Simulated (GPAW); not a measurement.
# TaReSe4 (P-6m2) in GPAW: reference runs

How does TaReSe4 come out in PBEsol? The cell is run as given and disturbed.

Program: GPAW 26.7.0. These are calculated values, not measurements. Logs are shortened: lines on timing, memory, paths and dates and some standing lists are left out, and cuts for length are marked. The log counts tension as positive stress, the text compression.

## (1) The structure

Symmetry: P-6m2, No. 187, hexagonal system. The conventional cell has a = 3.454 Å, b = 3.454 Å, c = 12.922 Å, α = 90.00°, β = 90.00°, γ = 120.00°. Around Re (site symmetry -6m2) lie 6 Se at 2.54 Å. Ta (site symmetry -6m2) has 6 Se at 2.61 Å as nearest neighbours. Around Se (site symmetry 3m) lie 3 Ta at 2.61 Å. Se (site symmetry 3m) is surrounded by 3 Re at 2.54 Å.

The cell comes from a database or a generator and needn't be the stable form of this composition.

## (2) Single point, PBEsol

run.py

```python
from ase import Atoms
from ase.dft.bandgap import bandgap
from ase.io import write
from ase.units import GPa
from gpaw import GPAW, PW, setup_paths

setup_paths.insert(0, '.')

atoms = Atoms(['Re', 'Ta', 'Se', 'Se', 'Se', 'Se'],
              cell=[[3.4539388218, 0.0, 0.0],
                    [-1.7269694109, 2.9911987628, 0.0],
                    [0.0, 0.0, 12.922012]],
              scaled_positions=[[0.3333333333, 0.6666666667, 0.5],
                                [0.0, 0.0, 0.0],
                                [0.3333333333, 0.6666666667, 0.869831],
                                [0.0, 0.0, 0.621768],
                                [0.0, 0.0, 0.378232],
                                [0.3333333333, 0.6666666667, 0.130169]],
              pbc=True)

calc = GPAW(mode=PW(600),
            xc='PBEsol',
            kpts={'size': (9, 9, 2), 'gamma': True},
            occupations={'name': 'fermi-dirac', 'width': 0.05},
            nbands=45,
            convergence={'density': 1e-05, 'energy': 1e-05},
            maxiter=150,
            txt='gpaw.txt')
atoms.calc = calc
energy = atoms.get_potential_energy()
forces = atoms.get_forces()
stress = atoms.get_stress()
calc.write('gs.gpw')
write('result.traj', atoms)
print(f'Energy: {energy:.6f} eV')
print('Forces (eV/A):')
print(forces.round(4))
print('Stress (GPa):', (stress / GPa).round(3))
print('Fermi level:', round(calc.get_fermi_level(), 4), 'eV')
print(f'Gap: {bandgap(calc)[0]:.4f} eV, direct: {bandgap(calc, direct=True)[0]:.4f} eV')
```

Potentials or basis: PAW data sets generated in the run's folder for this functional, pw.

Started as:

```
$ gpaw-setup -f PBEsol Re Se Ta
$ OMP_NUM_THREADS=1 python run.py
```

gpaw.txt:

```text
__  _  _
 | _ |_)|_||  |
 |__||  | ||/\| - 26.7.0

Input parameters:
  mode=PW(ecut=600.0),
  convergence={'density': 1e-05, 'energy': 1e-05},
  kpts=MonkhorstPack(size=(9, 9, 2), gamma=True),
  maxiter=150,
  nbands=45,
  occupations=Occupations(name='fermi-dirac', width=0.05),
  xc=XC(name='PBEsol')

Diagonalizing LCAO Hamiltonian
Converting LCAO to pw mode

         Se

       Se
         Re

       Se

         Se

       Ta

Atoms  # Å, Bohr magnetons
|   | symbol |         x |        y |         z |    initial magnetic moments |
|---|--------|-----------|----------|-----------|-----------------------------|
| 0 |     Re | -0.000000 | 1.994133 |  6.461006 | ( 0.0000,  0.0000,  0.0000) |
| 1 |     Ta |  0.000000 | 0.000000 |  0.000000 | ( 0.0000,  0.0000,  0.0000) |
| 2 |     Se | -0.000000 | 1.994133 | 11.239967 | ( 0.0000,  0.0000,  0.0000) |
| 3 |     Se |  0.000000 | 0.000000 |  8.034494 | ( 0.0000,  0.0000,  0.0000) |
| 4 |     Se |  0.000000 | 0.000000 |  4.887518 | ( 0.0000,  0.0000,  0.0000) |
| 5 |     Se | -0.000000 | 1.994133 |  1.682045 | ( 0.0000,  0.0000,  0.0000) |

Unit cell  # Å
| periodic |         x |        y |         z |   lengths |     angles |
|----------|-----------|----------|-----------|-----------|------------|
|      yes |  3.453939 | 0.000000 |  0.000000 |  3.453939 |  90.000000 |
|      yes | -1.726969 | 2.991199 |  0.000000 |  3.453939 |  90.000000 |
|      yes |  0.000000 | 0.000000 | 12.922012 | 12.922012 | 120.000000 |

Number of symmetries: 12
Symmetry operations  # r_c * U_cc + t_c -> r_c
|    | kind |            matrix            |
|----|------|------------------------------|
|  0 |  σ   |  1, 1, 0,  0,-1, 0,  0, 0, 1 |
|  1 |  C2  |  1, 1, 0,  0,-1, 0,  0, 0,-1 |
|  2 |  E   |  1, 0, 0,  0, 1, 0,  0, 0, 1 |
|  3 |  σ   |  1, 0, 0,  0, 1, 0,  0, 0,-1 |
|  4 |  C3  |  0, 1, 0, -1,-1, 0,  0, 0, 1 |
|  5 |  S3  |  0, 1, 0, -1,-1, 0,  0, 0,-1 |
|  6 |  σ   |  0,-1, 0, -1, 0, 0,  0, 0, 1 |
|  7 |  C2  |  0,-1, 0, -1, 0, 0,  0, 0,-1 |
|  8 |  σ   | -1, 0, 0,  1, 1, 0,  0, 0, 1 |
|  9 |  C2  | -1, 0, 0,  1, 1, 0,  0, 0,-1 |
| 10 |  C3  | -1,-1, 0,  1, 0, 0,  0, 0, 1 |
| 11 |  S3  | -1,-1, 0,  1, 0, 0,  0, 0,-1 |

BZ-sampling:
  Number of BZ points: 162
  Number of IBZ points: 24

  Monkhorst-Pack size: [9, 9, 2]
  Monkhorst-Pack shift: [0.0, 0.0, 0.25]

K-points  # in reciprocal-cell coordinates
|     |                                coordinates |     weight |
|-----|--------------------------------------------|------------|
|   0 | (  0.00000000,   0.00000000,   0.00000000) | 0.00617284 |
|   1 | (  0.00000000,   0.00000000,   0.50000000) | 0.00617284 |
|   2 | (  0.11111111,   0.00000000,   0.00000000) | 0.03703704 |
|   3 | (  0.11111111,   0.00000000,   0.50000000) | 0.03703704 |
|   4 | (  0.22222222,  -0.11111111,   0.00000000) | 0.03703704 |
|   5 | (  0.22222222,  -0.11111111,   0.50000000) | 0.03703704 |
|   6 | (  0.22222222,   0.00000000,   0.00000000) | 0.03703704 |
|   7 | (  0.22222222,   0.00000000,   0.50000000) | 0.03703704 |
|   8 | (  0.33333333,  -0.11111111,   0.00000000) | 0.07407407 |
|   9 | (  0.33333333,  -0.11111111,   0.50000000) | 0.07407407 |
| ... |                                            |            |
|  23 | (  0.44444444,   0.44444444,   0.50000000) | 0.03703704 |

Plane wave coefficients: 4479
Cutoff: 600.0 eV

Spin-components: 1 (collinear spins)
Bands:           45
Projectors:      32
Spin-degeneracy: 2
Datatype:        complex128

Parallelization:
  kpt:    1
  domain: 1
  band:   1

Density:
  Valence electrons: 50.0
  Components: 1
  Grid points: [20 20 75]
  Charge: 0.0  # |e|

Potential:
  Grid points: [20 20 75]

species:
  Re:
    name:    Rhenium
    Z:       75.0
    valence: 13
    core:    62
    charge:  0.0  # [|e|]
    compensation charges:
      type: gauss
      rc: 0.42  # [Å]
      lmax: 2
    cutoffs:
      filter: 2.40  # [Å]
      core: 2.76  # [Å]
    projectors
    | kind |    occ | energy [eV] | rcut [Å] |
    |------|--------|-------------|----------|
    |   6s |  2.000 |      -5.962 |    1.376 |
    |   5p |  6.000 |     -47.066 |    1.376 |
    |   6p |  0.000 |      -1.293 |    1.376 |
    |   5d |  5.000 |      -5.415 |    1.307 |
    |    s |        |      21.250 |    1.376 |
    |    d |        |      21.797 |    1.307 |

    Using partial waves for Re as LCAO basis

  Ta:
    name:    Tantalum
    Z:       73.0
    valence: 13
    core:    60
    charge:  0.0  # [|e|]
    compensation charges:
      type: gauss
      rc: 0.42  # [Å]
      lmax: 2
    cutoffs:
      filter: 2.36  # [Å]
      core: 3.45  # [Å]
    projectors
    | kind |    occ | energy [eV] | rcut [Å] |
    |------|--------|-------------|----------|
    |   5s |  2.000 |     -72.818 |    1.365 |
    |   6s |  2.000 |      -5.457 |    1.365 |
    |   5p |  6.000 |     -39.444 |    1.349 |
    |   6p |  0.000 |      -1.369 |    1.349 |
    |   5d |  3.000 |      -3.632 |    1.307 |
    |    d |        |      23.579 |    1.307 |

    Using partial waves for Ta as LCAO basis

  Se:
    name:    Selenium
    Z:       34.0
    valence: 6
    core:    28
    charge:  0.0  # [|e|]
    compensation charges:
      type: gauss
      rc: 0.27  # [Å]
      lmax: 2
    cutoffs:
      filter: 1.77  # [Å]
      core: 2.67  # [Å]
    projectors
    | kind |    occ | energy [eV] | rcut [Å] |
    |------|--------|-------------|----------|
    |   4s |  2.000 |     -17.281 |    0.847 |
    |   4p |  4.000 |      -6.511 |    1.005 |
    |    s |        |       9.930 |    0.847 |
    |    p |        |      20.700 |    1.005 |
    |    d |        |       0.000 |    0.847 |

    Using partial waves for Se as LCAO basis

Reference energy: -1141835.479632  # eV

eigensolver:
  PPCG
  Converge bands: occupied
  niter=2

density mixing:
  MSR1-Mixer
  Pratt-step length: 0.05
  Maximum mixing coefficient: 0.75
  Old densities: 10
  SVD Regularization: 0.005
  Good broyden scale: 1.0
  Trust region scale: 1.0
  Backstep threshold: 4.0
  History deletion threshold: 6.0
  Fourier metric: weight=20.0, sigma=0.015

occupation numbers:
  Fermi-Dirac:
    width: 0.0500  # eV

poisson solver:
  ecut: 4800.0  # eV

xc functional:
  name: PBEsol with 2 nearest neighbor stencil

convergence criteria:
- Maximum integral of absolute [dens]ity change: 1e-05 electrons / valence electron
- Maximum [total energy] change in last 3 cyles: 1e-05 eV / valence electron
- Maximum integral of absolute [eigenst]ate change: 4e-08 eV^2 / valence electron
maximum number of iterations: 150

SCF iterations
|iter     | |      energy | eigst |  dens |
|---------|-|-------------|-------|-------|
|iter:   1| |  -42.430790 | +0.31 |       |
|iter:   2| |  -41.959916 | -1.66 | -1.19 |
|iter:   3| |  -41.833200 | -2.83 | -1.19 |
|iter:   4| |  -42.588850 | -1.74 | -1.27 |
|iter:   5| |  -41.541477 | -2.56 | -1.22 |
|iter:   6| |  -41.424870 | -2.81 | -1.50 |
|iter:   7| |  -41.434158 | -3.33 | -1.88 |
|iter:   8| |  -41.434854 | -3.59 | -2.11 |
|iter:   9| |  -41.425877 | -4.74 | -2.33 |
|iter:  10| |  -41.425694 | -5.38 | -2.67 |
|iter:  11| |  -41.426089c| -5.62 | -3.00 |
|iter:  12| |  -41.426018c| -6.90 | -3.96 |
|iter:  13| |  -41.426041c| -7.48c| -4.30 |
|iter:  14| |  -41.426041c| -7.62c| -4.91 |
|iter:  15| |  -41.426044c| -8.38c| -5.10c|

Converged in 15 steps
Energy contributions relative to reference atoms: (reference = -1141835.479632)

Energy contributions:
  Kinetic:          22.032423
  Coulomb:         -25.791553
  Zero:             -0.273431
  External:          0.000000
  Xc:              -37.373413
  Entropy:          -0.040137
  Spinorbit:         0.000000
  ----------------------------
  Free energy:     -41.446112
  Extrapolated:    -41.426044

dipole moment: (-25.599482, -28.915524, -46.404997)  # |e|*Ang

Fermi level: 7.485
Eigenvalues  # (at kpt = [0.000, 0.000, 0.000])
| band index |      eig [eV] | occ [0-2] |
|------------|---------------|-----------|
|          0 |       -60.401 |     2.000 |
|        ... |               |           |
|         16 |         4.260 |     2.000 |
|         17 |         4.260 |     2.000 |
|         18 |         5.570 |     2.000 |
|         19 |         5.570 |     2.000 |
|         20 |         6.080 |     2.000 |
|         21 |         6.606 |     2.000 |
[... 8 lines left out ...]
|         30 |        10.621 |     0.000 |
|         31 |        10.621 |     0.000 |
|        ... |               |           |
|         44 |        18.846 |     0.000 |

No gap
No difference between direct/indirect transitions

Forces  # eV/Ang
|        x |       y |        z |
|----------|---------|----------|
|  0.00000 | 0.00000 |  0.00000 |  # Re   0
| -0.00000 | 0.00000 |  0.00000 |  # Ta   1
|  0.00000 | 0.00000 |  0.35880 |  # Se   2
|  0.00000 | 0.00000 | -0.52706 |  # Se   3
|  0.00000 | 0.00000 |  0.52706 |  # Se   4
|  0.00000 | 0.00000 | -0.35880 |  # Se   5

Stress tensor  # eV/Ang^3
|        x |        y |        z |
|----------|----------|----------|
| 0.032547 | 0.000000 | 0.000000 |
| 0.000000 | 0.032547 | 0.000000 |
| 0.000000 | 0.000000 | 0.029410 |

# Writing to gs.gpw (mode='')
```

Wall time 1.7 min (1 thread of Arm Neoverse V2, shared host); peak memory 0.3 GiB.

What came out:

| Item | Value |
| --- | --- |
| Free energy | -41.4461 eV |
| Pressure | -5.0 GPa |
| Largest force | 0.527 eV/Å |
| Band gap on the k mesh | none (metal or under the smearing width) |

Forces on the atoms (eV/Å):
```
Re   0.000  0.000  0.000
Ta   0.000  0.000  0.000
Se   0.000  0.000  0.359
Se   0.000  0.000 -0.527
Se   0.000  0.000  0.527
Se   0.000  0.000 -0.359
```

Caveat: this functional lacks dispersion, which binds the layers, so the pressure and a relaxed spacing across them are unreliable.

## (3) Single point, PBEsol (atoms moved at random, drawn with an rms of 0.05 Å)

Edit run.py of step 2 so:

```diff
@@ -12,8 +12,8 @@
                     [0.0, 0.0, 12.922012]],
-              scaled_positions=[[0.3333333333, 0.6666666667, 0.5],
-                                [0.0, 0.0, 0.0],
-                                [0.3333333333, 0.6666666667, 0.869831],
-                                [0.0, 0.0, 0.621768],
-                                [0.0, 0.0, 0.378232],
-                                [0.3333333333, 0.6666666667, 0.130169]],
+              scaled_positions=[[0.342618, 0.670654, 0.497455],
+                                [-0.001836, 0.011954, 0.000957],
+                                [0.334315, 0.662293, 0.87032],
+                                [0.002029, 0.005007, 0.621418],
+                                [0.009329, 0.00299, 0.37456],
+                                [0.336381, 0.661035, 0.129682]],
               pbc=True)
```

Potentials or basis: PAW data sets generated in the run's folder for this functional, pw.

Started as:

```
$ gpaw-setup -f PBEsol Re Se Ta
$ OMP_NUM_THREADS=1 python run.py
```

Run time: 5.6 min. Hardware: 1 thread of Arm Neoverse V2, shared host; peak memory 0.55 GiB.

The run converged. Its results:

| Quantity | Value |
| --- | --- |
| Free energy | -41.3866 eV |
| Pressure | -5.5 GPa |
| Largest force | 0.918 eV/Å |
| Band gap on the k mesh | none (metal or under the smearing width) |

Forces in eV/Å, atoms in the order of the input:
```
Re  -0.165 -0.004  0.147
Ta   0.556 -0.680 -0.266
Se  -0.247  0.323  0.346
Se   0.177 -0.017 -0.890
Se  -0.015  0.020  0.759
Se  -0.305  0.359 -0.096
```

Stress tensor (GPa, compression positive):
```
-5.94  0.46  0.25
 0.46 -5.24 -0.01
 0.25 -0.01 -5.37
```

Levels at points of the mesh, in eV from the Fermi level:
| k point | band 21 | band 22 | band 23 | band 24 | band 25 | band 26 | band 27 | band 28 | band 29 | band 30 |
| --- | --- | --- | --- | --- | --- | --- | --- | --- | --- | --- |
| (0.00, 0.00, 0.00) | -1.47 | -1.15 | -0.84 | -0.65 | 0.66 | 0.99 | 1.11 | 1.36 | 1.42 | 2.83 |
| (0.00, 0.00, 0.50) | -1.90 | -1.15 | -0.91 | -0.66 | 0.82 | 0.99 | 1.11 | 1.37 | 1.42 | 2.83 |

The run has no spin-orbit coupling, so splittings on Re, Ta are missing.
